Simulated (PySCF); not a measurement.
# GeO (SMILES [O]=[Ge]): PBE0/cc-pVTZ

Aim: the vertical ionisation energy of GeO at PBE0/cc-pVTZ, from 2 runs. 

The calculation is run with PySCF 2.14.0.

9 further runs of the same task are left out: 4 that didn't finish, 5 set aside as unsound or not needed.

**1. The system as given**

The species is GeO (2 atoms), meant as a singlet with charge 0. As SMILES, `[O]=[Ge]`. Geometry: a GFN2-xTB relaxation, a rough one for these elements and not checked as a minimum.

Bond lengths: O1–Ge2 1.576 Å.

**2. A single-point energy at PBE0/cc-pVTZ**

job.py

```python
from pyscf import gto, dft

mol = gto.M(
    atom='''
O        0.000000       0.000000       0.000000
Ge       0.000000       0.000000       1.576490
''',
    verbose=4,
    charge=0,
    spin=0,
    max_memory=1860,
    basis='cc-pvtz',
)

mf = dft.RKS(mol)
mf.xc = 'pbe0'
mf.conv_tol = 1e-10
mf.grids.level = 5
mf.kernel()
if not mf.converged:
    mf = mf.newton().run(mf.mo_coeff, mf.mo_occ)

energy = mf.e_tot
print('E = %.10f Eh' % energy)
```

On the command line:

```console
OMP_NUM_THREADS=1 python job.py
```

What it wrote:

```text
PySCF version 2.14.0

[INPUT] num. atoms = 2
[INPUT] num. electrons = 40
[INPUT] charge = 0
[INPUT] spin (= nelec alpha-beta = 2S) = 0
[INPUT] symmetry False subgroup None
[INPUT] Mole.unit = angstrom
[INPUT] Symbol           X                Y                Z      unit          X                Y                Z       unit  Magmom
[INPUT]  1 O      0.000000000000   0.000000000000   0.000000000000 AA    0.000000000000   0.000000000000   0.000000000000 Bohr   0.0
[INPUT]  2 Ge     0.000000000000   0.000000000000   1.576490000000 AA    0.000000000000   0.000000000000   2.979134338116 Bohr   0.0

nuclear repulsion = 85.9310024139195
number of shells = 19
number of NR pGTOs = 153
number of NR cGTOs = 73
basis = cc-pvtz
ecp = {}

******** <class 'pyscf.dft.rks.RKS'> ********
method = RKS
initial guess = minao
damping factor = 0
level_shift factor = 0
DIIS = <class 'pyscf.scf.diis.CDIIS'>
diis_start_cycle = 1
diis_space = 8
diis_damp = 0
SCF conv_tol = 1e-10
SCF conv_tol_grad = None
SCF max_cycles = 50
direct_scf = True
direct_scf_tol = 1e-13
XC library pyscf.dft.libxc version 7.0.0
    S. Lehtola, C. Steigemann, M. J.T. Oliveira, and M. A.L. Marques.,  SoftwareX 7, 1–5 (2018)
XC functionals = pbe0
radial grids:
    Treutler-Ahlrichs [JCP 102, 346 (1995); DOI:10.1063/1.469408] (M4) radial grids

becke partition: Becke, JCP 88, 2547 (1988); DOI:10.1063/1.454033
pruning grids: <function nwchem_prune>
grids dens level: 5
symmetrized grids: False
atomic radii adjust function: <function treutler_atomic_radii_adjust>
small_rho_cutoff = 0
Set gradient conv threshold to 1e-05
Initial guess from minao.
tot grids = 87720
init E= -2151.39514932233
  HOMO = -0.320089658517286  LUMO = -0.0871330092350464  gap/eV = 6.33907
cycle= 1 E= -2151.67723819999  delta_E= -0.282  |g|= 1.14  |ddm|= 1.34
  HOMO = -0.0916209561057499  LUMO = 0.0453867771972284  gap/eV = 3.72817
cycle= 2 E= -2148.09848244978  delta_E= 3.58  |g|= 3.42  |ddm|=  2.3
  HOMO = -0.313928773991607  LUMO = -0.0739617973400538  gap/eV = 6.52983
cycle= 3 E= -2151.92647528431  delta_E= -3.83  |g|= 0.271  |ddm|= 2.03
  HOMO = -0.301564507858723  LUMO = -0.0670571096789875  gap/eV = 6.38127
cycle= 4 E= -2151.94560621326  delta_E= -0.0191  |g|= 0.156  |ddm|= 0.288
  HOMO = -0.311657085484583  LUMO = -0.0703615971637031  gap/eV = 6.56598
cycle= 5 E= -2151.94908417088  delta_E= -0.00348  |g|= 0.0319  |ddm|= 0.0858
  HOMO = -0.310326524495062  LUMO = -0.0681194446383028  gap/eV = 6.59079
cycle= 6 E= -2151.94927677976  delta_E= -0.000193  |g|= 0.0152  |ddm|= 0.017
  HOMO = -0.311092584541401  LUMO = -0.0683246055037743  gap/eV = 6.60605
cycle= 7 E= -2151.94932054821  delta_E= -4.38e-05  |g|= 0.00489  |ddm|= 0.00486
  HOMO = -0.311315495225303  LUMO = -0.068383746939189  gap/eV = 6.61051
cycle= 8 E= -2151.94932557283  delta_E= -5.02e-06  |g|= 0.000561  |ddm|= 0.00201
  HOMO = -0.31131320139097  LUMO = -0.0683607561160063  gap/eV = 6.61107
cycle= 9 E= -2151.9493256398  delta_E= -6.7e-08  |g|= 7.75e-05  |ddm|= 0.000313
  HOMO = -0.311315005757638  LUMO = -0.0683647021719002  gap/eV = 6.61101
cycle= 10 E= -2151.9493256411  delta_E= -1.31e-09  |g|= 1.17e-05  |ddm|= 4.01e-05
  HOMO = -0.311314053397766  LUMO = -0.0683644441709439  gap/eV = 6.61100
cycle= 11 E= -2151.94932564114  delta_E= -3.55e-11  |g|= 7.77e-07  |ddm|= 5.41e-06
  HOMO = -0.311313852018781  LUMO = -0.0683643806409062  gap/eV = 6.61099
Extra cycle  E= -2151.94932564114  delta_E= 3.18e-12  |g|= 2.18e-06  |ddm|= 1.3e-06
converged SCF energy = -2151.94932564114
E = -2151.9493256411 Eh
```

Wall time 6.3 s (1 thread of Arm Neoverse V2, shared host); peak memory 0.34 GiB.

**3. The doublet cation at the same level**

calc.py

```python
from pyscf import gto, dft

molecule = gto.M(
    atom=[
    ('O', (0.000000, 0.000000, 0.000000)),
    ('Ge', (0.000000, 0.000000, 1.576490)),
],
    spin=1,
    max_memory=1860,
    verbose=4,
    basis='cc-pvtz',
    charge=1,
)

ks = dft.UKS(molecule, xc='pbe0')
ks.grids.level = 5
ks.conv_tol = 1e-10
ks.kernel()
if not ks.converged:
    ks = ks.newton().run(ks.mo_coeff, ks.mo_occ)

e_final = ks.e_tot
print('E = %.10f Eh' % e_final)
```

On the command line:

```console
OMP_NUM_THREADS=1 python calc.py
```

What it wrote:

```text
PySCF version 2.14.0

[INPUT] num. atoms = 2
[INPUT] num. electrons = 39
[INPUT] charge = 1
[INPUT] spin (= nelec alpha-beta = 2S) = 1
[INPUT] symmetry False subgroup None
[INPUT] Mole.unit = angstrom
[INPUT] Symbol           X                Y                Z      unit          X                Y                Z       unit  Magmom
[INPUT]  1 O      0.000000000000   0.000000000000   0.000000000000 AA    0.000000000000   0.000000000000   0.000000000000 Bohr   0.0
[INPUT]  2 Ge     0.000000000000   0.000000000000   1.576490000000 AA    0.000000000000   0.000000000000   2.979134338116 Bohr   0.0

nuclear repulsion = 85.9310024139195
number of shells = 19
number of NR pGTOs = 153
number of NR cGTOs = 73
basis = cc-pvtz
ecp = {}

******** <class 'pyscf.dft.uks.UKS'> ********
method = UKS
initial guess = minao
damping factor = 0
level_shift factor = 0
DIIS = <class 'pyscf.scf.diis.CDIIS'>
diis_start_cycle = 1
diis_space = 8
diis_damp = 0
SCF conv_tol = 1e-10
SCF conv_tol_grad = None
SCF max_cycles = 50
direct_scf = True
direct_scf_tol = 1e-13
number electrons alpha = 20  beta = 19
XC library pyscf.dft.libxc version 7.0.0
    S. Lehtola, C. Steigemann, M. J.T. Oliveira, and M. A.L. Marques.,  SoftwareX 7, 1–5 (2018)
XC functionals = pbe0
radial grids:
    Treutler-Ahlrichs [JCP 102, 346 (1995); DOI:10.1063/1.469408] (M4) radial grids

becke partition: Becke, JCP 88, 2547 (1988); DOI:10.1063/1.454033
pruning grids: <function nwchem_prune>
grids dens level: 5
symmetrized grids: False
atomic radii adjust function: <function treutler_atomic_radii_adjust>
small_rho_cutoff = 0
Set gradient conv threshold to 1e-05
tot grids = 87720
init E= -2151.39514932233
[... the frontier-level lines of each cycle are left out ...]


cycle= 1 E= -2151.24570297876  delta_E= 0.149  |g|= 0.783  |ddm|= 1.02
cycle= 2 E= -2147.00435293377  delta_E= 4.24  |g|= 2.57  |ddm|= 1.64
cycle= 3 E= -2151.52035129316  delta_E= -4.52  |g|= 0.205  |ddm|= 1.39
cycle= 4 E= -2151.53133850139  delta_E= -0.011  |g|= 0.181  |ddm|= 0.24
cycle= 5 E= -2151.5422494692  delta_E= -0.0109  |g|= 0.0654  |ddm|= 0.0764
cycle= 6 E= -2151.54411581096  delta_E= -0.00187  |g|= 0.0379  |ddm|= 0.0336
cycle= 7 E= -2151.54496346254  delta_E= -0.000848  |g|= 0.00285  |ddm|= 0.0348
cycle= 8 E= -2151.54497679614  delta_E= -1.33e-05  |g|= 0.0012  |ddm|= 0.00448
cycle= 9 E= -2151.54498079304  delta_E= -4e-06  |g|= 0.000474  |ddm|= 0.00281
cycle= 10 E= -2151.54498159345  delta_E= -8e-07  |g|= 5.82e-05  |ddm|= 0.00173
cycle= 11 E= -2151.54498160528  delta_E= -1.18e-08  |g|= 1.75e-05  |ddm|= 0.00021
cycle= 12 E= -2151.54498160572  delta_E= -4.4e-10  |g|= 9.19e-06  |ddm|= 3.44e-05
cycle= 13 E= -2151.54498160578  delta_E= -5.73e-11  |g|= 1.68e-06  |ddm|= 1.07e-05
Extra cycle  E= -2151.54498160577  delta_E= 9.09e-12  |g|= 3.94e-06  |ddm|= 2.81e-06
converged SCF energy = -2151.54498160577  <S^2> = 0.7611001  2S+1 = 2.0110695
E = -2151.5449816058 Eh
```

It took 11 s on 1 thread of Arm Neoverse V2, shared host; peak memory 0.35 GiB.

**4. What came out**

At PBE0/cc-pVTZ:

| quantity | value |
| --- | --- |
| singlet GeO: total energy | -2151.94933 Eh |
| singlet GeO: dipole moment | 3.02 D |
| singlet GeO: HOMO energy | -8.47 eV |
| singlet GeO: LUMO energy | -1.86 eV |
| singlet GeO: HOMO–LUMO gap | 6.61 eV |
| doublet cation: total energy | -2151.54498 Eh |
| doublet cation: HOMO energy (highest over α and β) | -17.40 eV |
| doublet cation: LUMO energy (lowest over α and β) | -13.54 eV |
| doublet cation: ⟨S²⟩ | 0.761 |
| vertical ionisation energy (to the doublet cation) | 11.003 eV |

Removing an electron at fixed nuclei costs 11.00 eV (254 kcal/mol). −ε(HOMO) before ionisation, 8.47 eV, is 2.53 eV below this ionisation energy.
